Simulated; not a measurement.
# K3LuSi2O7: further runs on the relaxed cell, part 2 of 2

Aim: for K3LuSi2O7, compute bands, density of states and charges and locate the band edges and the effective masses.

DFT PBEsol, scalar-relativistic, plane waves, PAW.

## Step 3: Seeking the band edges over the whole zone

The input, input.yaml:

```yaml
crystal:
  lattice:
    - [5.7150509705, 0.0, 0.0]
    - [-2.8575254852, 4.9493793244, 0.0]
    - [0.0, 0.0, 13.9974413168]
  atoms:
    - { symbol: K, position: [0.0, 0.0, 0.25] }
    - { symbol: K, position: [0.0, 0.0, 0.75] }
    - { symbol: K, position: [0.3333333333, 0.6666666667, 0.0878377793] }
    - { symbol: K, position: [0.6666666667, 0.3333333333, 0.5878377793] }
    - { symbol: K, position: [0.3333333333, 0.6666666667, 0.4121622207] }
    - { symbol: K, position: [0.6666666667, 0.3333333333, 0.9121622207] }
    - { symbol: Lu, position: [0.0, 0.0, 0.0] }
    - { symbol: Lu, position: [0.0, 0.0, 0.5] }
    - { symbol: Si, position: [0.6666666667, 0.3333333333, 0.1316143944] }
    - { symbol: Si, position: [0.3333333333, 0.6666666667, 0.6316143944] }
    - { symbol: Si, position: [0.6666666667, 0.3333333333, 0.3683856056] }
    - { symbol: Si, position: [0.3333333333, 0.6666666667, 0.8683856056] }
    - { symbol: O, position: [0.3543605206, 0.1771802603, 0.0949905889] }
    - { symbol: O, position: [0.1771802603, 0.3543605206, 0.5949905889] }
    - { symbol: O, position: [0.8228197397, 0.1771802603, 0.0949905889] }
    - { symbol: O, position: [0.6456394794, 0.8228197397, 0.5949905889] }
    - { symbol: O, position: [0.8228197397, 0.6456394794, 0.0949905889] }
    - { symbol: O, position: [0.1771802603, 0.8228197397, 0.5949905889] }
    - { symbol: O, position: [0.8228197397, 0.6456394794, 0.4050094111] }
    - { symbol: O, position: [0.6456394794, 0.8228197397, 0.9050094111] }
    - { symbol: O, position: [0.8228197397, 0.1771802603, 0.4050094111] }
    - { symbol: O, position: [0.1771802603, 0.3543605206, 0.9050094111] }
    - { symbol: O, position: [0.3543605206, 0.1771802603, 0.4050094111] }
    - { symbol: O, position: [0.1771802603, 0.8228197397, 0.9050094111] }
    - { symbol: O, position: [0.6666666667, 0.3333333333, 0.25] }
    - { symbol: O, position: [0.3333333333, 0.6666666667, 0.75] }
basis:
  ecutwfc: 420
kpoints:
  mp_grid: { grid: [6, 6, 2] }
  band_path: { path: [VBM, CBM], npoints: 2 }
hamiltonian:
  xc: pbesol
scf:
  occupations: { method: gaussian, width: 0.02 }
output:
  forces: false
  stress: false
  eigenvalues: true
checkpoint:
  read: start.run
  write: ck
  compress: false
  write_wavefunctions: false
  write_every: 100000
```

Launch:

```
dft run input.yaml --threads 8 --pin off --max-ram 22528MiB --backend cpu --events-out ev --progress --plain --runs-dir out
```

The program printed, cut to the lines that bear on the results:

```text
[...]
SCF converged after 3 iterations
Free energy (F): -48692.692986 eV
[...]
E sigma→0 (E₀):  -48692.692986 eV
Fermi energy:    7.429779 eV
[...]
--- Band table (eV; the first three rows and the last of 14) ---
[...]
```

It took 36 s on 8 threads of Arm Neoverse V1, shared host; peak memory 2.4 GiB.

start.run is the saved state of the run that this one goes on from.

## Step 4: Eigenvalues a small step from each edge

input.yaml, as its differences from that of step 3:

```diff
@@ -36,3 +36,2 @@
   mp_grid: { grid: [6, 6, 2] }
-  band_path: { path: [VBM, CBM], npoints: 2 }
 hamiltonian:
@@ -45,2 +44,35 @@
   eigenvalues: true
+  eigenstates:
+    kpoints:
+      - [0.0, 0.0, 0.0]
+      - [0.018191572, -0.009095786, 0.0]
+      - [-0.018191572, 0.009095786, 0.0]
+      - [0.0, 0.015754364, 0.0]
+      - [0.0, -0.015754364, 0.0]
+      - [0.0, 0.0, 0.04455524]
+      - [0.0, 0.0, -0.04455524]
+      - [0.012863384, 0.004708325, 0.0]
+      - [-0.012863384, -0.004708325, 0.0]
+      - [0.012863384, -0.006431692, 0.031505312]
+      - [-0.012863384, 0.006431692, -0.031505312]
+      - [0.0, 0.011140017, 0.031505312]
+      - [0.0, -0.011140017, -0.031505312]
+      - [0.010502909, 0.003844332, 0.02572398]
+      - [-0.010502909, -0.003844332, -0.02572398]
+      - [0.0, 0.0, 0.0]
+      - [0.018191572, -0.009095786, 0.0]
+      - [-0.018191572, 0.009095786, 0.0]
+      - [0.0, 0.015754364, 0.0]
+      - [0.0, -0.015754364, 0.0]
+      - [0.0, 0.0, 0.04455524]
+      - [0.0, 0.0, -0.04455524]
+      - [0.012863384, 0.004708325, 0.0]
+      - [-0.012863384, -0.004708325, 0.0]
+      - [0.012863384, -0.006431692, 0.031505312]
+      - [-0.012863384, 0.006431692, -0.031505312]
+      - [0.0, 0.011140017, 0.031505312]
+      - [0.0, -0.011140017, -0.031505312]
+      - [0.010502909, 0.003844332, 0.02572398]
+      - [-0.010502909, -0.003844332, -0.02572398]
+    e_range: [-5.217326, 5.217326]
 checkpoint:
```

Launch:

```
dft run input.yaml --threads 8 --pin off --max-ram 22528MiB --backend cpu --events-out ev --progress --plain --runs-dir out
```

The program printed, cut to the lines that bear on the results:

```text
[...]
NSCF: frozen V_eff on 30 k-points
SCF converged after 3 iterations
Free energy (F): -48692.692986 eV
[...]
E sigma→0 (E₀):  -48692.692986 eV
Fermi energy:    7.429779 eV
[...]
--- Band table (eV; the first three rows and the last of 14) ---
[...]
```

It took 32 s on 8 threads of Arm Neoverse V1, shared host; peak memory 2.5 GiB.

The search puts the valence top at k = (0.000, 0.000, 0.000) and the conduction bottom at (0.000, 0.000, 0.000), 3.72 eV apart.

Curvature masses (electron masses; step 0.02 1/Å; n/a where the band is flat or the point is no extremum):

```csv
carrier,band,x,y,z,[110],[101],[011],[111]
hole,102,1.33,1.33,n/a,1.33,2.59,2.59,1.97
hole,101,1.55,1.55,n/a,1.55,3.21,3.21,2.36
electron,103,0.57,0.57,0.48,0.57,0.52,0.52,0.54
```

Spin-orbit coupling is left out. With atoms this heavy it can split or remix the bands at the edges, so these masses can change.

## Step 5: Summary of results

This closing draws on all 2 parts.

| quantity | value |
| --- | --- |
| gap | 3.72 eV, direct on the path |
| gap over the zone | 3.72 eV, direct |
| valence top, conduction bottom (fractional k) | (0.000, 0.000, 0.000), (0.000, 0.000, 0.000) |
| hole masses | 1.33 to 3.21 m0 along the directions sampled, bands without a fitted extremum left out |
| electron masses | 0.48 to 0.57 m0 along the directions sampled |

It has a gap of 3.72 eV, with the valence top at Γ and the conduction bottom at Γ on the path. Of the projected weight, the top eV of the valence band is O 2p (87 %), and the lowest eV of the conduction band K 4s (76 %). Electron masses come out at 0.48 to 0.57 and hole masses at 1.33 to 3.21 m0. These cover the sampled directions only, and leave out those where a band is flat or has no extremum. Spin-orbit coupling is left out, which matters for the bands of Lu.
